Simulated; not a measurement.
**GeF+ (singlet): correlated methods under varied settings at distance Ge1–F2 = 2.726 Å**

What do other methods and options give for GeF+ (singlet) at this geometry, and how long do they take?

Computed with an electronic-structure code, Gaussian basis. Level: the settings change from run to run.

41 further runs of the same task are left out: 18 for a known fault of the program, 20 that didn't finish, 3 set aside as unsound or not needed.

### Step 1. The system

The geometry derives from a PBE0/def2-TZVP stationary point (not a proven minimum). One bond is set to the value named and the two fragments are kept rigid. No spin-orbit coupling is included. The filled d shell of Ge may be among the frozen orbitals whatever the setting's name suggests; the logs give the count.

2 atoms, charge 1, spin multiplicity 1.

Atoms are counted from 1 here; the program's logs count them from 0.

No contacts short enough for the rule that draws bonds.

### Step 2. NEVPT2(8,7)/cc-pVDZ

Input file in.yaml:

```yaml
crystal:
  periodic: [false, false, false]
  atoms:
    - {symbol: Ge, position_ang: [0.000000, 0.000000, 0.000000]}
    - {symbol: F, position_ang: [0.000000, 0.000000, 2.726000]}
basis:
  gaussian: {orbitals: cc-pVDZ}
total_charge: 1
correlation: {method: sc_nevpt2, electrons: outside_noble_gas, active_space: {window: {electrons: 8, orbitals: 7}}}
output: {forces: true}
```

Started as:

```bash
$ dft run in.yaml --threads 1 --pin off --events-out ev --progress --plain --max-ram 2393MiB
```

Standard output:

```text
Functional definition: HF
  name "HF"
  cite "Fock, Z. Phys. 61, 126 (1930) doi:10.1007/BF01340294"
  parent pbe
  exchange = exact_x
  correlation = 0
460 factors; integrals over basis functions are off by at most 1.0e-3 eV
mean field evaluation 1: about -59154.9289 eV, gradient 7.7e1 eV
mean field evaluation 2: about -59155.0216 eV, gradient 7.5e1 eV
mean field evaluation 4: about -59161.2661 eV, gradient 4.2e1 eV
mean field evaluation 8: about -59166.0855 eV, gradient 1.4e0 eV
mean field evaluation 16: about -59166.2308 eV, gradient 2.5e-5 eV
mean field -59166.23081231 eV, -2174.3188780406 hartree, gradient 2.5e-6 eV, S^2 0.000000; 0 other end points of the search recorded, 0 dependent functions left out; unrestricted orbitals would lower it
reference -59166.23081231 eV, -2174.3188780406 hartree; 20, 20 occupied and 21, 21 virtual orbitals, 460 factors
state -59169.58169661 eV, -2174.4420207676 hartree
state -59169.58169661 eV, -2174.4420207676 hartree; corrected -59174.04090420 eV, -2174.6058936238 hartree
the calculation of the forces begins
Total energy: -59174.04090420 eV, -2174.6058936238 hartree
Atom 0 at     0.000000     0.000000     0.000000 Å, force    -0.000000    -0.000000     2.946298 eV/Å
Atom 1 at     0.000000     0.000000     2.726000 Å, force     0.000000     0.000000    -2.946298 eV/Å
Dipole moment:    -0.000000    -0.000000    -0.972241 e Å
```

It took 3.9 s on 1 thread of Intel Xeon Platinum 8259CL at 2.50GHz, shared host.

From the report: 321 determinants; active occupations 1.95, 1.91, 1.91, 1.74, 0.27, 0.11, 0.11.

### Step 3. BCCD(T) on RHF/pcseg-2

Input file in.yaml:

```yaml
crystal:
  periodic: [false, false, false]
  atoms:
    - {symbol: Ge, position_ang: [0.000000, 0.000000, 0.000000]}
    - {symbol: F, position_ang: [0.000000, 0.000000, 2.726000]}
basis:
  gaussian: {orbitals: pcseg-2, point_charges: [{charge: 0.50, position_ang: [4.418, 0.592, -0.105]}]}
total_charge: 1
magnetization: {spin_polarized: false}
correlation: {method: bccd_t, electrons: outside_noble_gas, diis_vectors: 1}
accuracy: high
```

Launched as before.

Standard output, shortened:

```text
Functional definition: HF
  name "HF"
  cite "Fock, Z. Phys. 61, 126 (1930) doi:10.1007/BF01340294"
  parent pbe
[...]
931 factors; integrals over basis functions are off by at most 4.7e-9 eV
[...]
mean field -59166.67151563 eV, -2174.3350735891 hartree, gradient 1.0e-8 eV, S^2 0.000000; 2 other end points of the search recorded, 0 dependent functions left out; unrestricted orbitals would lower it
[...]
unrestricted determinant -59168.82517735 eV, -2174.4142191975 hartree, S^2 1.0093
15 core orbitals not correlated: weight in the atoms' cores, before any rotation towards them, 1.000 or more for the frozen orbitals, at most 0.000 for the correlated occupied ones
reference -59166.67151563 eV, -2174.3350735891 hartree; 5, 5 occupied and 53, 53 virtual orbitals, 931 factors
second order -9.29690711 eV of doubles, -0.00000000 eV of singles
cycle   1  -8.16074046 eV  change     1.1e0 eV  update   2.4e-1
[...]
cycle 148  -9.30645754 eV  change  -8.3e-10 eV  update   1.2e-9
perturbative correction -0.65225509 eV, -0.0239699323 hartree
WARN: the results are in doubt because among natural orbitals full CI differs from the method by -0.092 eV
Total energy: -59176.63022826 eV, -2174.7010495279 hartree
In doubt: among natural orbitals full CI differs from the method by -0.092 eV
```

It took 40 s on 1 thread of Intel Xeon Platinum 8259CL at 2.50GHz, shared host; peak memory 0.26 GiB.

From the report: correlation -9.9587 eV; largest double amplitude 0.23. The program marks this result as in doubt; its last lines say why.

### Step 4. BCCD(T) on UHF/def2-SVP

Input file in.yaml:

```yaml
crystal:
  periodic: [false, false, false]
  atoms:
    - {symbol: Ge, position_ang: [0.000000, 0.000000, 0.000000]}
    - {symbol: F, position_ang: [0.000000, 0.000000, 2.726000]}
basis:
  gaussian: {orbitals: def2-SVP}
total_charge: 1
magnetization: {spin_polarized: true, initial_magnetization: 0}
correlation: {method: bccd_t, electrons: outside_noble_gas}
scf: {lower_state_search: light}
output: {forces: true}
```

The command is unchanged.

Standard output, shortened:

```text
Functional definition: HF
  name "HF"
  cite "Fock, Z. Phys. 61, 126 (1930) doi:10.1007/BF01340294"
  parent pbe
[...]
446 factors; integrals over basis functions are off by at most 7.5e-4 eV
[...]
mean field -59159.60843929 eV, -2174.0755103210 hartree, gradient 1.1e-6 eV, S^2 1.006217; 25 other end points of the search recorded, 0 dependent functions left out
determinant -59159.60843929 eV, -2174.0755103210 hartree, with singles and doubles -59165.08686003 eV, -2174.2768385699 hartree
determinant -59159.55037447 eV, -2174.0733764782 hartree, with singles and doubles -59164.99348145 eV, -2174.2734069705 hartree
determinant -59159.46485979 eV, -2174.0702338719 hartree, with singles and doubles -59165.20793152 eV, -2174.2812878651 hartree
determinant -59159.27072198 eV, -2174.0630994387 hartree, with singles and doubles -59164.70121748 eV, -2174.2626664675 hartree
[...]
15 core orbitals not correlated: weight in the atoms' cores, before any rotation towards them, 1.000 or more for the frozen orbitals, at most 0.000 for the correlated occupied ones
reference -59159.46485979 eV, -2174.0702338719 hartree; 5, 5 occupied and 26, 26 virtual orbitals, 446 factors
second order -4.86098839 eV of doubles, -0.00000000 eV of singles
cycle   1  -5.89299388 eV  change   -2.2e-2 eV  update   9.2e-2
[...]
cycle  35  -5.77644503 eV  change    1.4e-8 eV  update   2.0e-8
perturbative correction -0.30235070 eV, -0.0111111834 hartree
WARN: the results are in doubt because among natural orbitals full CI differs from the method by -0.202 eV
[...]
the multipliers restart with 30 DIIS vectors
Total energy: -59165.54365552 eV, -2174.2936254946 hartree
Atom 0 at     0.000000     0.000000     0.000000 Å, force    -0.000000    -0.000000     3.165562 eV/Å
Atom 1 at     0.000000     0.000000     2.726000 Å, force     0.000000     0.000000    -3.165562 eV/Å
Dipole moment:    -0.000000    -0.000000    -1.121939 e Å
In doubt: among natural orbitals full CI differs from the method by -0.202 eV
```

Run time: 54 s. Hardware: 1 thread of Intel Xeon Platinum 8259CL at 2.50GHz, shared host.

From the report: ⟨S²⟩ of the determinant 0.917 (pure singlet: 0.00); correlation -6.0788 eV; largest double amplitude 0.21. The determinant is far from a pure spin state, so its energy mixes those of several spin states (harmless only where they are near-degenerate, as at dissociation). The program marks this result as in doubt; its last lines say why.

### Step 5. CCSD(T) on UHF/cc-pVDZ

Input file in.yaml:

```yaml
crystal:
  periodic: [false, false, false]
  atoms:
    - {symbol: Ge, position_ang: [0.000000, 0.000000, 0.000000]}
    - {symbol: F, position_ang: [0.000000, 0.000000, 2.726000]}
basis:
  gaussian: {orbitals: cc-pVDZ}
total_charge: 1
magnetization: {spin_polarized: true, initial_magnetization: 0}
correlation: {method: ccsd_t, electrons: valence}
```

The command is unchanged.

Standard output, shortened:

```text
Functional definition: HF
  name "HF"
  cite "Fock, Z. Phys. 61, 126 (1930) doi:10.1007/BF01340294"
  parent pbe
[...]
460 factors; integrals over basis functions are off by at most 1.0e-3 eV
[...]
mean field -59168.45739284 eV, -2174.4007033661 hartree, gradient 2.1e-6 eV, S^2 1.005754; 24 other end points of the search recorded, 0 dependent functions left out
determinant -59168.45739284 eV, -2174.4007033661 hartree, with singles and doubles -59174.34765091 eV, -2174.6171663576 hartree
determinant -59168.39968745 eV, -2174.3985827322 hartree, with singles and doubles -59174.25652489 eV, -2174.6138175381 hartree
determinant -59168.30881207 eV, -2174.3952431234 hartree, with singles and doubles -59174.44049649 eV, -2174.6205783695 hartree
determinant -59168.11527664 eV, -2174.3881308274 hartree, with singles and doubles -59173.95629594 eV, -2174.6027843275 hartree
[...]
determinant -59168.30881207 eV, -2174.3952431234 hartree, with singles and doubles -59174.56205413 eV, -2174.6250455306 hartree
determinant -59168.11527664 eV, -2174.3881308274 hartree, with singles and doubles -59173.95687999 eV, -2174.6028057911 hartree
determinant -59166.23081231 eV, -2174.3188780406 hartree, with singles and doubles -59174.43699865 eV, -2174.6204498265 hartree
determinant -59165.96167936 eV, -2174.3089875871 hartree, with singles and doubles -59174.11061831 eV, -2174.6084555701 hartree
10 core orbitals not correlated: weight in the atoms' cores, before any rotation towards them, 1.000 or more for the frozen orbitals, at most 0.000 for the correlated occupied ones
reference -59168.30881207 eV, -2174.3952431234 hartree; 10, 10 occupied and 21, 21 virtual orbitals, 460 factors
second order -5.25296957 eV of doubles, -0.00000000 eV of singles
cycle   1  -6.25324326 eV  change   -1.2e-6 eV  update   5.4e-6
perturbative correction -0.21986234 eV, -0.0080797920 hartree
Total energy: -59174.78191767 eV, -2174.6331253664 hartree
```

It took 29 s on 1 thread of Intel Xeon Platinum 8259CL at 2.50GHz, shared host.

From the report: ⟨S²⟩ of the determinant 0.918 (pure singlet: 0.00); correlation -6.4731 eV; T1 0.049; largest double amplitude 0.21. The determinant is far from a pure spin state, so its energy mixes those of several spin states (harmless only where they are near-degenerate, as at dissociation).

### Step 6. CCSDT/cc-pVDZ

in.yaml: that of step 5 with these lines changed.

```diff
@@ -8,3 +8,4 @@
 total_charge: 1
-magnetization: {spin_polarized: true, initial_magnetization: 0}
-correlation: {method: ccsd_t, electrons: valence}
+magnetization: {spin_polarized: false}
+hamiltonian: {xc: {name: r2SCAN}}
+correlation: {method: ccsdt, electrons: valence}
```

Launched as before.

Standard output, shortened:

```text
Functional definition: r2SCAN
  name "r2SCAN"
  cite "Furness, Kaplan, Ning, Perdew & Sun, J. Phys. Chem. Lett. 11, 8208 (2020) doi:10.1021/acs.jpclett.0c02405"
  cite "Furness, Kaplan, Ning, Perdew & Sun, J. Phys. Chem. Lett. 11, 9248 (2020) doi:10.1021/acs.jpclett.0c03077"
  parent r2scan
[...]
719 factors; integrals over basis functions are off by at most 1.3e-7 eV
[...]
mean field -59220.33510839 eV, -2176.3071742486 hartree, gradient 5.8e-6 eV, S^2 0.000000; 6 other end points of the search recorded, 0 dependent functions left out; unrestricted orbitals would lower it
unrestricted determinant -59168.30887463 eV, -2174.3952454225 hartree, S^2 0.9183
10 core orbitals not correlated: weight in the atoms' cores, before any rotation towards them, 1.000 or more for the frozen orbitals, at most 0.000 for the correlated occupied ones
reference -59164.60435417 eV, -2174.2591068066 hartree; 10, 10 occupied and 21, 21 virtual orbitals, 719 factors
second order -10.32028583 eV of doubles, -1.60873647 eV of singles
cycle   1  -5.42760600 eV  change     5.9e0 eV  update   6.9e-1
[...]
cycle  28  -10.10380671 eV  change   -1.2e-6 eV  update   8.1e-7
WARN: the results are in doubt because among natural orbitals full CI differs from the method by -0.152 eV
Total energy: -59174.70816088 eV, -2174.6304148547 hartree
In doubt: among natural orbitals full CI differs from the method by -0.152 eV
```

Run time: 20 s. Hardware: 1 thread of Intel Xeon Platinum 8259CL at 2.50GHz, shared host.

From the report: correlation -10.1038 eV; T1 0.037; largest double amplitude 0.28. The orbitals are Kohn-Sham ones, so correlation energy and T1 don't compare with those on Hartree-Fock orbitals. The program marks this result as in doubt; its last lines say why.

### Step 7. CCSDT on UHF/cc-pVDZ

Input file in.yaml:

```yaml
crystal:
  periodic: [false, false, false]
  atoms:
    - {symbol: Ge, position_ang: [0.000000, 0.000000, 0.000000]}
    - {symbol: F, position_ang: [0.000000, 0.000000, 2.726000]}
basis:
  gaussian: {orbitals: cc-pVDZ}
total_charge: 1
magnetization: {spin_polarized: true, initial_magnetization: 0}
correlation: {method: ccsdt, electrons: outside_noble_gas, diis_vectors: 2}
accuracy: high
```

Same command.

Standard output, shortened:

```text
Functional definition: HF
  name "HF"
  cite "Fock, Z. Phys. 61, 126 (1930) doi:10.1007/BF01340294"
  parent pbe
[...]
711 factors; integrals over basis functions are off by at most 4.4e-9 eV
[...]
mean field -59168.45744938 eV, -2174.4007054439 hartree, gradient 3.3e-8 eV, S^2 1.005754; 24 other end points of the search recorded, 0 dependent functions left out
determinant -59168.45744938 eV, -2174.4007054439 hartree, with singles and doubles -59173.96110237 eV, -2174.6029609607 hartree
determinant -59168.39974958 eV, -2174.3985850151 hartree, with singles and doubles -59173.86939883 eV, -2174.5995909178 hartree
determinant -59168.30887478 eV, -2174.3952454281 hartree, with singles and doubles -59174.05672426 eV, -2174.6064750001 hartree
determinant -59168.11532396 eV, -2174.3881325667 hartree, with singles and doubles -59173.56963173 eV, -2174.5885746802 hartree
[...]
determinant -59168.11532396 eV, -2174.3881325667 hartree, with singles and doubles -59173.57024833 eV, -2174.5885973396 hartree
determinant -59166.23084166 eV, -2174.3188791193 hartree, with singles and doubles -59174.06371472 eV, -2174.6067318951 hartree
determinant -59165.96173775 eV, -2174.3089897330 hartree, with singles and doubles -59173.73877074 eV, -2174.5947904239 hartree
15 core orbitals not correlated: weight in the atoms' cores, before any rotation towards them, 1.000 or more for the frozen orbitals, at most 0.000 for the correlated occupied ones
reference -59168.30887478 eV, -2174.3952454281 hartree; 5, 5 occupied and 21, 21 virtual orbitals, 711 factors
second order -4.88347370 eV of doubles, -0.00000000 eV of singles
cycle   1  -5.36235699 eV  change   -4.8e-1 eV  update   7.6e-2
[...]
cycle 227  -6.39734899 eV  change  -1.1e-11 eV  update  8.5e-10
WARN: these amplitudes may be one of several solutions (largest doubles amplitude 0.52, level shift 0.00 eV)
Total energy: -59174.70622378 eV, -2174.6303436673 hartree
```

Run time: 75 s. Hardware: 1 thread of Intel Xeon Platinum 8259CL at 2.50GHz, shared host.

From the report: ⟨S²⟩ of the determinant 0.918 (pure singlet: 0.00); correlation -6.3973 eV; T1 0.143; largest double amplitude 0.52. The determinant is far from a pure spin state, so its energy mixes those of several spin states (harmless only where they are near-degenerate, as at dissociation). The report flags that the cluster equations may have other roots.

### Step 8. All runs side by side

 † marks a result that the program doubts.

| level | correlated | functions | energy (eV) | time |
| --- | --- | --- | --- | --- |
| NEVPT2(8,7)/cc-pVDZ | outside noble gas | 41 | -59174.0409 | 3.9 s |
| BCCD(T) on RHF/pcseg-2 (beside a point charge) † | outside noble gas | 73 | -59176.6302 | 40 s |
| BCCD(T) on UHF/def2-SVP † | outside noble gas | 46 | -59165.5437 | 54 s |
| CCSD(T) on UHF/cc-pVDZ | valence | 41 | -59174.7819 | 29 s |
| CCSDT/cc-pVDZ (on r2SCAN orbitals) † | valence | 41 | -59174.7082 | 20 s |
| CCSDT on UHF/cc-pVDZ † | outside noble gas | 41 | -59174.7062 | 75 s |

### Step 9. Summary of results

| quantity | value |
| --- | --- |
| runs | 6 |
| quickest | NEVPT2(8,7)/cc-pVDZ, 3.9 s |
| slowest | CCSDT on UHF/cc-pVDZ †, 75 s |

What this shows: Total energies in different bases, with other cores or another treatment of relativity can't be set against each other. CCSDT on UHF/cc-pVDZ † took 19 times as long as NEVPT2(8,7)/cc-pVDZ; the jobs differ in more than the method.
